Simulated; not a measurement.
# C₂H₇BS₂: a spread of methods and bases

How do the results and run time of C₂H₇BS₂ respond when the settings are drawn wide?

Method: the settings change from run to run; program: unnamed code, Gaussian basis.

## Step 1: The geometry

An earlier PBE0-D4 in a triple-zeta def2 set relaxation fixed the geometry.

SMILES `CCB(S)S`, 12 atoms, charge 0, spin multiplicity 1.

Atoms are counted from 1 here; the program's logs count them from 0.

Bond lengths: C1–C2 1.524 Å, C1–H6 1.092 Å, C1–H7 1.092 Å, C1–H8 1.093 Å, C2–B3 1.573 Å, C2–H9 1.096 Å, C2–H10 1.100 Å, B3–S4 1.801 Å, B3–S5 1.799 Å, S4–H11 1.343 Å, S5–H12 1.342 Å. Angles: C2–C1–H6 111.3°, C2–C1–H7 111.3°, C2–C1–H8 111.5°, H6–C1–H7 107.7°, H6–C1–H8 107.3°, H7–C1–H8 107.4°, C1–C2–B3 116.8°, C1–C2–H9 110.2°, C1–C2–H10 109.5°, B3–C2–H9 109.3°, B3–C2–H10 105.7°, H9–C2–H10 104.6°, C2–B3–S4 116.7°, C2–B3–S5 118.4°, S4–B3–S5 124.9°, B3–S4–H11 99.6°, B3–S5–H12 99.1°.

## Step 2: B97/def2-TZVP

Set apart from the defaults: atoms shaken by 0.08 Å, a point charge of 1.00 e beside it.

Contents of in.yaml:

```yaml
crystal:
  periodic: [false, false, false]
  atoms:
    - {symbol: C, position_ang: [0.358868, 1.569810, 0.269655]}
    - {symbol: C, position_ang: [0.818563, 0.325769, 0.407641]}
    - {symbol: B, position_ang: [-0.057696, -0.883883, -0.116632]}
    - {symbol: S, position_ang: [0.069876, -2.286149, 0.525402]}
    - {symbol: S, position_ang: [-1.625512, -0.432351, -1.058300]}
    - {symbol: H, position_ang: [-0.541329, 1.967150, 0.799475]}
    - {symbol: H, position_ang: [1.335236, 2.311216, 0.383709]}
    - {symbol: H, position_ang: [0.106941, 2.046944, -0.836008]}
    - {symbol: H, position_ang: [1.348389, 0.142325, 1.226819]}
    - {symbol: H, position_ang: [1.659244, 0.024267, -0.193558]}
    - {symbol: H, position_ang: [-0.789939, -3.434494, 0.193411]}
    - {symbol: H, position_ang: [-2.219575, -1.506377, -1.256443]}
basis:
  gaussian: {orbitals: def2-TZVP, point_charges: [{charge: 1.00, position_ang: [6.453, -0.375, 0.833]}]}
hamiltonian: {xc: {name: B97}}
output: {forces: true}
```

Run with:

```
$ dft run in.yaml --threads 4 --pin off --events-out ev --progress --plain --max-ram 10444MiB
```

The program printed:

```text
Functional definition: B97
  name "B97"
  cite "Becke, J. Chem. Phys. 107, 8554 (1997) doi:10.1063/1.475007"
  parameter cx = 0.1943
  parameter cx0 = 0.8094
  parameter cx1 = 0.5073
  parameter cx2 = 0.7481
  parameter css0 = 0.1737
  parameter css1 = 2.3487
  parameter css2 = -2.4868
  parameter cos0 = 0.9454
  parameter cos1 = 0.7471
  parameter cos2 = -4.5961
  exchange = spin_sum(e_x_unif_s*poly(b97_u_x, cx0, cx1, cx2)) + cx*exact_x
  correlation = spin_sum(e_c_pw_same_spin*poly(b97_u_same, css0, css1, css2))
      + integral(e_c_pw_opposite_spin*poly(b97_u_opposite, cos0, cos1, cos2))
1379 factors; their error is unknown
mean field evaluation 1: about -24518.3470 eV, gradient 7.3e1 eV
mean field evaluation 2: about -24480.9490 eV, gradient 1.3e2 eV
mean field evaluation 4: about -24531.0761 eV, gradient 1.0e1 eV
mean field evaluation 8: about -24531.3357 eV, gradient 1.8e-1 eV
mean field evaluation 16: about -24531.3558 eV, gradient 4.2e-4 eV
mean field -24531.35583186 eV, -901.5106988707 hartree, gradient 1.1e-5 eV, S^2 0.000000; 0 other end points of the search recorded, 0 dependent functions left out
the calculation of the forces begins
reference -24531.35585909 eV, -901.5106998712 hartree; 28, 28 occupied and 181, 181 virtual orbitals, 1379 factors
Total energy: -24531.35585909 eV, -901.5106998712 hartree
Atom 0 at     0.358868     1.569810     0.269655 Å, force    -0.412867    11.440307    -3.637311 eV/Å
Atom 1 at     0.818563     0.325769     0.407641 Å, force     0.214761    -7.232038    -3.200861 eV/Å
Atom 2 at    -0.057696    -0.883883    -0.116632 Å, force    -4.327120     7.225522    -3.396194 eV/Å
Atom 3 at     0.069876    -2.286149     0.525402 Å, force     1.585927   -10.444512     4.657950 eV/Å
Atom 4 at    -1.625512    -0.432351    -1.058300 Å, force     2.185503     3.800487     0.170360 eV/Å
Atom 5 at    -0.541329     1.967150     0.799475 Å, force     0.980456    -0.623391     0.324106 eV/Å
Atom 6 at     1.335236     2.311216     0.383709 Å, force    -2.482324    -1.050455     0.588876 eV/Å
Atom 7 at     0.106941     2.046944    -0.836008 Å, force     0.367554    -1.990705     2.057622 eV/Å
Atom 8 at     1.348389     0.142325     1.226819 Å, force     1.268384    -0.919179     4.651577 eV/Å
Atom 9 at     1.659244     0.024267    -0.193558 Å, force     1.006220     0.728328    -1.655007 eV/Å
Atom 10 at    -0.789939    -3.434494     0.193411 Å, force     0.823618     2.253639    -0.262488 eV/Å
Atom 11 at    -2.219575    -1.506377    -1.256443 Å, force    -1.204255    -3.183882    -0.299541 eV/Å
Dipole moment:    -0.174186    -0.301391    -0.011285 e Å
```

Wall time 7.5 s (4 threads of Arm Neoverse V1, shared host); peak memory 0.63 GiB.

Largest force 12.012 eV/Å, dipole 1.67 D.

## Step 3: PBEsol/STO-3G

Options: D3(BJ) with three-body dispersion, relativity set to scalar, the search for lower states set to full.

Contents of in.yaml:

```yaml
crystal:
  periodic: [false, false, false]
  atoms:
    - {symbol: C, position_ang: [0.353206, 1.722546, 0.139165]}
    - {symbol: C, position_ang: [0.841297, 0.284631, 0.273287]}
    - {symbol: B, position_ang: [-0.199886, -0.849325, -0.048521]}
    - {symbol: S, position_ang: [0.153937, -2.485736, 0.615008]}
    - {symbol: S, position_ang: [-1.626520, -0.436895, -1.064145]}
    - {symbol: H, position_ang: [-0.468105, 1.929579, 0.829092]}
    - {symbol: H, position_ang: [1.153163, 2.435186, 0.351581]}
    - {symbol: H, position_ang: [-0.009519, 1.930129, -0.870923]}
    - {symbol: H, position_ang: [1.260398, 0.118123, 1.272148]}
    - {symbol: H, position_ang: [1.684943, 0.118016, -0.411866]}
    - {symbol: H, position_ang: [-0.870671, -3.170667, 0.082628]}
    - {symbol: H, position_ang: [-2.195243, -1.650886, -1.133353]}
basis:
  gaussian: {orbitals: STO-3G}
hamiltonian: {xc: {name: PBEsol}, dispersion: d3bjatm, pseudopotentials: {relativity: scalar}}
scf: {lower_state_search: full}
```

Launched as before.

The program printed:

```text
Functional definition: PBEsol
  name "PBEsol"
  cite "Perdew et al., Phys. Rev. Lett. 100, 136406 (2008) doi:10.1103/PhysRevLett.100.136406"
  cite "Perdew, Burke & Ernzerhof, Phys. Rev. Lett. 77, 3865 (1996) doi:10.1103/PhysRevLett.77.3865"
  parent pbesol
  exchange = pbesol_x
  correlation = pbesol_c
499 factors; integrals over basis functions are off by at most 7.3e-5 eV
mean field evaluation 1: about -24247.3564 eV, gradient 7.9e0 eV
mean field evaluation 2: about -24247.2556 eV, gradient 7.9e0 eV
mean field evaluation 4: about -24247.4634 eV, gradient 1.6e0 eV
mean field evaluation 8: about -24247.4721 eV, gradient 2.5e-2 eV
mean field -24247.47209625 eV, -891.0781640101 hartree, gradient 9.7e-6 eV, S^2 0.000000; 0 other end points of the search recorded, 0 dependent functions left out
reference -24247.47211999 eV, -891.0781648829 hartree; 28, 28 occupied and 12, 12 virtual orbitals, 499 factors
Total energy: -24247.60077468 eV, -891.0828928555 hartree
Relativity: scalar
```

Run time: 0.55 s. Hardware: 4 threads of Arm Neoverse V1, shared host; peak memory 0.51 GiB.

## Step 4: PBE/ANO-RCC-VTZP

This run has atoms shaken by 0.15 Å, D4 dispersion.

Contents of in.yaml:

```yaml
crystal:
  periodic: [false, false, false]
  atoms:
    - {symbol: C, position_ang: [0.582225, 1.594684, 0.211428]}
    - {symbol: C, position_ang: [0.522863, 0.339874, 0.039444]}
    - {symbol: B, position_ang: [-0.057321, -0.848539, 0.355701]}
    - {symbol: S, position_ang: [-0.002560, -2.510744, 0.541702]}
    - {symbol: S, position_ang: [-1.772723, -0.363161, -1.192414]}
    - {symbol: H, position_ang: [-0.334425, 1.897627, 1.157685]}
    - {symbol: H, position_ang: [1.081299, 2.246046, 0.433614]}
    - {symbol: H, position_ang: [-0.141630, 2.233361, -0.813885]}
    - {symbol: H, position_ang: [1.447125, 0.301934, 1.197117]}
    - {symbol: H, position_ang: [1.740928, 0.296461, -0.711733]}
    - {symbol: H, position_ang: [-0.877493, -3.175679, 0.124864]}
    - {symbol: H, position_ang: [-2.441668, -1.567855, -1.226741]}
basis:
  gaussian: {orbitals: ANO-RCC-VTZP}
hamiltonian: {xc: {name: PBE}, dispersion: d4}
output: {forces: true}
```

Launched as before.

The program printed:

```text
Functional definition: PBE
  name "PBE"
  cite "Perdew, Burke & Ernzerhof, Phys. Rev. Lett. 77, 3865 (1996) doi:10.1103/PhysRevLett.77.3865"
  parent pbe
  parameter kappa = 0.804
  parameter beta = 0.06672455060314922
  exchange = pbe_x(kappa = kappa, mu = beta*pi^2/3)
  correlation = pbe_c(beta = beta)
1775 factors; their error is unknown
mean field evaluation 1: about -24555.7861 eV, gradient 8.9e1 eV
mean field evaluation 2: about -24478.8698 eV, gradient 1.8e2 eV
mean field evaluation 4: about -24572.7985 eV, gradient 2.8e1 eV
mean field evaluation 8: about -24575.2594 eV, gradient 3.8e-1 eV
mean field evaluation 16: about -24575.1766 eV, gradient 2.4e-3 eV
mean field -24575.17664142 eV, -903.1210839192 hartree, gradient 1.6e-5 eV, S^2 0.000000; 0 other end points of the search recorded, 0 dependent functions left out
the calculation of the forces begins
reference -24575.17672282 eV, -903.1210869107 hartree; 28, 28 occupied and 228, 228 virtual orbitals, 1775 factors
Total energy: -24575.52384376 eV, -903.1338433699 hartree
Relativity: scalar
Atom 0 at     0.582225     1.594684     0.211428 Å, force   -18.262313     1.990213    -2.976300 eV/Å
Atom 1 at     0.522863     0.339874     0.039444 Å, force    10.997826    -4.614595    -0.097187 eV/Å
Atom 2 at    -0.057321    -0.848539     0.355701 Å, force    -5.581618    -2.378593    -3.068107 eV/Å
Atom 3 at    -0.002560    -2.510744     0.541702 Å, force     7.347646     0.883592     4.313989 eV/Å
Atom 4 at    -1.772723    -0.363161    -1.192414 Å, force     0.055443    -0.646857     0.941691 eV/Å
Atom 5 at    -0.334425     1.897627     1.157685 Å, force     1.782152    -0.538983    -2.141552 eV/Å
Atom 6 at     1.081299     2.246046     0.433614 Å, force    11.424657    11.571983     3.825537 eV/Å
Atom 7 at    -0.141630     2.233361    -0.813885 Å, force     1.592378    -1.358334     2.080591 eV/Å
Atom 8 at     1.447125     0.301934     1.197117 Å, force    -1.032811    -1.146290    -1.270858 eV/Å
Atom 9 at     1.740928     0.296461    -0.711733 Å, force    -2.776599    -1.292469     1.186366 eV/Å
Atom 10 at    -0.877493    -3.175679     0.124864 Å, force    -5.891973    -2.887620    -2.886840 eV/Å
Atom 11 at    -2.441668    -1.567855    -1.226741 Å, force     0.345214     0.417953     0.092670 eV/Å
Dipole moment:     0.415882    -0.220867     0.300945 e Å
```

It took 8 s on 4 threads of Arm Neoverse V1, shared host; peak memory 0.55 GiB.

Largest force 18.610 eV/Å, dipole 2.68 D.

## Step 5: B2PLYP/aug-cc-pVDZ

Options: density fitting with def2-universal-jkfit, relativity set to scalar, the search for lower states set to off.

Contents of in.yaml:

```yaml
crystal:
  periodic: [false, false, false]
  atoms:
    - {symbol: C, position_ang: [0.353206, 1.722546, 0.139165]}
    - {symbol: C, position_ang: [0.841297, 0.284631, 0.273287]}
    - {symbol: B, position_ang: [-0.199886, -0.849325, -0.048521]}
    - {symbol: S, position_ang: [0.153937, -2.485736, 0.615008]}
    - {symbol: S, position_ang: [-1.626520, -0.436895, -1.064145]}
    - {symbol: H, position_ang: [-0.468105, 1.929579, 0.829092]}
    - {symbol: H, position_ang: [1.153163, 2.435186, 0.351581]}
    - {symbol: H, position_ang: [-0.009519, 1.930129, -0.870923]}
    - {symbol: H, position_ang: [1.260398, 0.118123, 1.272148]}
    - {symbol: H, position_ang: [1.684943, 0.118016, -0.411866]}
    - {symbol: H, position_ang: [-0.870671, -3.170667, 0.082628]}
    - {symbol: H, position_ang: [-2.195243, -1.650886, -1.133353]}
basis:
  gaussian: {orbitals: aug-cc-pVDZ, fitting: {mean_field: def2-universal-jkfit}}
hamiltonian: {xc: {name: B2PLYP}, pseudopotentials: {relativity: scalar}}
scf: {lower_state_search: off}
```

Same command.

The program printed:

```text
Functional definition: B2PLYP
  name "B2PLYP"
  cite "Grimme, J. Chem. Phys. 124, 034108 (2006) doi:10.1063/1.2148954"
  cite "Becke, Phys. Rev. A 38, 3098 (1988) doi:10.1103/PhysRevA.38.3098"
  cite "Lee, Yang & Parr, Phys. Rev. B 37, 785 (1988) doi:10.1103/PhysRevB.37.785"
  parameter a = 0.53
  parameter c = 0.27
  exchange = (1 - a)*b88_x + a*exact_x
  correlation = (1 - c)*lyp_c + c*(mp2_os + mp2_ss)
these checks for a lower state are left out or cut short: stability, starts, cluster_reference, orbital_swaps, neighbouring_geometries, increment
607 factors; integrals over basis functions are off by at most 3.2e-1 eV
mean field evaluation 1: about -24567.2060 eV, gradient 5.1e1 eV
mean field evaluation 2: about -24567.2057 eV, gradient 5.1e1 eV
mean field evaluation 4: about -24573.7974 eV, gradient 4.1e0 eV
mean field evaluation 8: about -24573.8527 eV, gradient 7.9e-2 eV
mean field evaluation 16: about -24573.8527 eV, gradient 5.4e-6 eV
mean field -24573.85268520 eV, -903.0724294254 hartree, gradient 1.0e-6 eV, S^2 0.000000; 0 other end points of the search recorded, 0 dependent functions left out
13 core orbitals not correlated: weight in the atoms' cores, before any rotation towards them, 1.000 or more for the frozen orbitals, at most 0.000 for the correlated occupied ones
reference -24573.85290802 eV, -903.0724376138 hartree; 15, 15 occupied and 158, 158 virtual orbitals, 607 factors
second order -22.72428632 eV of doubles, -0.00000000 eV of singles
Total energy: -24579.98846532 eV, -903.2979151861 hartree
Relativity: scalar
Checks for a lower state left out: stability, starts, cluster_reference, orbital_swaps, neighbouring_geometries, increment
```

Wall time 1.9 s (4 threads of Arm Neoverse V1, shared host); peak memory 0.51 GiB.

## Step 6: B3LYP5/aug-cc-pVDZ

This run has coordinates scaled by 0.96.

Contents of in.yaml:

```yaml
crystal:
  periodic: [false, false, false]
  atoms:
    - {symbol: C, position_ang: [0.339078, 1.653644, 0.133598]}
    - {symbol: C, position_ang: [0.807645, 0.273246, 0.262356]}
    - {symbol: B, position_ang: [-0.191891, -0.815352, -0.046580]}
    - {symbol: S, position_ang: [0.147780, -2.386307, 0.590408]}
    - {symbol: S, position_ang: [-1.561459, -0.419419, -1.021579]}
    - {symbol: H, position_ang: [-0.449380, 1.852396, 0.795928]}
    - {symbol: H, position_ang: [1.107036, 2.337778, 0.337518]}
    - {symbol: H, position_ang: [-0.009138, 1.852924, -0.836087]}
    - {symbol: H, position_ang: [1.209982, 0.113398, 1.221262]}
    - {symbol: H, position_ang: [1.617545, 0.113296, -0.395392]}
    - {symbol: H, position_ang: [-0.835844, -3.043840, 0.079323]}
    - {symbol: H, position_ang: [-2.107433, -1.584850, -1.088019]}
basis:
  gaussian: {orbitals: aug-cc-pVDZ}
hamiltonian: {xc: {name: B3LYP5}}
output: {forces: true}
```

Same command.

The program printed:

```text
Functional definition: B3LYP5
  name "B3LYP5"
  cite "Stephens, Devlin, Chabalowski & Frisch, J. Phys. Chem. 98, 11623 (1994) doi:10.1021/j100096a001"
  cite "Becke, Phys. Rev. A 38, 3098 (1988) doi:10.1103/PhysRevA.38.3098"
  cite "Lee, Yang & Parr, Phys. Rev. B 37, 785 (1988) doi:10.1103/PhysRevB.37.785"
  cite "Vosko, Wilk & Nusair, Can. J. Phys. 58, 1200 (1980) doi:10.1139/p80-159"
  parameter a0 = 0.2
  parameter ax = 0.72
  parameter ac = 0.81
  exchange = (1 - a0 - ax)*slater_x + ax*b88_x + a0*exact_x
  correlation = (1 - ac)*vwn5_c + ac*lyp_c
1851 factors; integrals over basis functions are off by at most 1.2e-3 eV
mean field evaluation 1: about -24518.4904 eV, gradient 7.4e1 eV
mean field evaluation 2: about -24484.7334 eV, gradient 1.3e2 eV
mean field evaluation 4: about -24532.0480 eV, gradient 9.3e0 eV
mean field evaluation 8: about -24532.3098 eV, gradient 5.6e-1 eV
mean field evaluation 16: about -24532.3107 eV, gradient 6.9e-5 eV
mean field -24532.31071725 eV, -901.5457902615 hartree, gradient 6.9e-5 eV, S^2 0.000000; 0 other end points of the search recorded, 0 dependent functions left out
the calculation of the forces begins
reference -24532.31107380 eV, -901.5458033646 hartree; 28, 28 occupied and 158, 158 virtual orbitals, 1851 factors
Total energy: -24532.31107380 eV, -901.5458033646 hartree
Atom 0 at     0.339078     1.653644     0.133598 Å, force     0.020236     0.349425     0.003188 eV/Å
Atom 1 at     0.807645     0.273246     0.262356 Å, force    -0.045508    -0.157153     0.075070 eV/Å
Atom 2 at    -0.191891    -0.815352    -0.046580 Å, force     0.197832     0.141292     0.091634 eV/Å
Atom 3 at     0.147780    -2.386307     0.590408 Å, force     1.974792    -1.278351     1.698934 eV/Å
Atom 4 at    -1.561459    -0.419419    -1.021579 Å, force    -1.188122     2.284991    -1.328492 eV/Å
Atom 5 at    -0.449380     1.852396     0.795928 Å, force    -1.478070     0.452895     1.230525 eV/Å
Atom 6 at     1.107036     2.337778     0.337518 Å, force     1.397374     1.357360     0.373483 eV/Å
Atom 7 at    -0.009138     1.852924    -0.836087 Å, force    -0.652716     0.464671    -1.786300 eV/Å
Atom 8 at     1.209982     0.113398     1.221262 Å, force     0.785804    -0.306198     1.737638 eV/Å
Atom 9 at     1.617545     0.113296    -0.395392 Å, force     1.491332    -0.317301    -1.151625 eV/Å
Atom 10 at    -0.835844    -3.043840     0.079323 Å, force    -1.529026    -1.181798    -0.758958 eV/Å
Atom 11 at    -2.107433    -1.584850    -1.088019 Å, force    -0.973928    -1.809831    -0.185098 eV/Å
Dipole moment:    -0.061624    -0.073740    -0.043432 e Å
```

Run time: 5.5 s. Hardware: 4 threads of Arm Neoverse V1, shared host; peak memory 0.61 GiB.

Largest force 2.902 eV/Å, dipole 0.51 D.

## Step 7: B97M-V/def2-SVPD

Set apart from the defaults: atoms shaken by 0.08 Å.

Contents of in.yaml:

```yaml
crystal:
  periodic: [false, false, false]
  atoms:
    - {symbol: C, position_ang: [0.302737, 1.704191, 0.079462]}
    - {symbol: C, position_ang: [0.726205, 0.279610, 0.389447]}
    - {symbol: B, position_ang: [-0.233561, -0.840494, -0.050995]}
    - {symbol: S, position_ang: [0.252049, -2.472291, 0.523154]}
    - {symbol: S, position_ang: [-1.649514, -0.418901, -1.146125]}
    - {symbol: H, position_ang: [-0.481062, 1.912265, 0.880157]}
    - {symbol: H, position_ang: [1.246326, 2.211694, 0.304058]}
    - {symbol: H, position_ang: [-0.010819, 1.872740, -0.979144]}
    - {symbol: H, position_ang: [1.297034, 0.040707, 1.384959]}
    - {symbol: H, position_ang: [1.849459, 0.215880, -0.331886]}
    - {symbol: H, position_ang: [-0.804514, -3.107959, 0.144924]}
    - {symbol: H, position_ang: [-2.243490, -1.569206, -1.134700]}
basis:
  gaussian: {orbitals: def2-SVPD}
hamiltonian: {xc: {name: B97M-V}}
output: {forces: true}
```

Launched as before.

The program printed:

```text
Functional definition: B97M-V
  name "B97M-V"
  cite "Mardirossian & Head-Gordon, J. Chem. Phys. 142, 074111 (2015) doi:10.1063/1.4907719"
  cite "Becke, J. Chem. Phys. 107, 8554 (1997) doi:10.1063/1.475007"
  cite "Vydrov & Van Voorhis, J. Chem. Phys. 133, 244103 (2010) doi:10.1063/1.3521275"
  # Of w^i u^j: cxij and so on, Table III.
  parameter cx00 = 1.000
  parameter cx01 = 1.308
  parameter cx02 = 1.901
  parameter cx10 = 0.416
  parameter cx11 = 3.070
  parameter css00 = 1.000
  parameter css02 = -1.855
  parameter css10 = -5.668
  parameter css32 = -20.497
  parameter css42 = -20.364
  parameter cos00 = 1.000
  parameter cos01 = 1.573
  parameter cos03 = -6.298
  parameter cos10 = 2.535
  parameter cos32 = -6.427
  parameter b = 6.0
  parameter c = 0.01
  gx(w, u) = cx00 + cx01*u + cx02*u^2 + (cx10 + cx11*u)*w
  gss(w, u) = css00 + css02*u^2 + css10*w + (css32*w^3 + css42*w^4)*u^2
  gos(w, u) = cos00 + cos01*u + cos03*u^3 + cos10*w + cos32*w^3*u^2
  exchange = spin_sum(e_x_unif_s*gx(b97_w, b97_u_x))
  correlation = spin_sum(e_c_pw_mod_same_spin*gss(b97_w, b97_u_same))
      + integral(e_c_pw_mod_opposite_spin*gos(b97_w_opposite, b97_u_opposite)) + vv10(b, c)
1485 factors; their error is unknown
mean field evaluation 1: about -24515.1908 eV, gradient 5.2e1 eV
mean field evaluation 2: about -24502.0228 eV, gradient 8.3e1 eV
mean field evaluation 4: about -24522.4486 eV, gradient 5.4e0 eV
mean field evaluation 8: about -24522.5357 eV, gradient 9.3e-2 eV
mean field evaluation 16: about -24522.4855 eV, gradient 8.5e-5 eV
mean field -24522.48551557 eV, -901.1847207596 hartree, gradient 8.6e-5 eV, S^2 0.000000; 0 other end points of the search recorded, 0 dependent functions left out
the calculation of the forces begins
reference -24522.48560748 eV, -901.1847241373 hartree; 28, 28 occupied and 142, 142 virtual orbitals, 1485 factors
Total energy: -24522.48560748 eV, -901.1847241373 hartree
Atom 0 at     0.302737     1.704191     0.079462 Å, force     0.056657    -0.290281     2.103735 eV/Å
Atom 1 at     0.726205     0.279610     0.389447 Å, force     4.576431    -0.531429    -1.844476 eV/Å
Atom 2 at    -0.233561    -0.840494    -0.050995 Å, force     0.004409    -0.302174    -0.337116 eV/Å
Atom 3 at     0.252049    -2.472291     0.523154 Å, force     0.911025     0.529010     0.551584 eV/Å
Atom 4 at    -1.649514    -0.418901    -1.146125 Å, force     1.056754     1.221766     0.548740 eV/Å
Atom 5 at    -0.481062     1.912265     0.880157 Å, force     0.645688     0.614265    -1.401970 eV/Å
Atom 6 at     1.246326     2.211694     0.304058 Å, force    -0.611781     1.106482    -0.171031 eV/Å
Atom 7 at    -0.010819     1.872740    -0.979144 Å, force     0.046943    -0.158210     0.957149 eV/Å
Atom 8 at     1.297034     0.040707     1.384959 Å, force    -1.533454     0.932052    -1.341996 eV/Å
Atom 9 at     1.849459     0.215880    -0.331886 Å, force    -3.146712    -0.569117     1.581652 eV/Å
Atom 10 at    -0.804514    -3.107959     0.144924 Å, force    -1.337884    -1.091643    -0.571488 eV/Å
Atom 11 at    -2.243490    -1.569206    -1.134700 Å, force    -0.668075    -1.460722    -0.074782 eV/Å
Dipole moment:    -0.059151    -0.051281     0.010128 e Å
```

Wall time 9 s (4 threads of Arm Neoverse V1, shared host); peak memory 0.51 GiB.

Largest force 4.963 eV/Å, dipole 0.38 D.

[end of part 1 of 2]
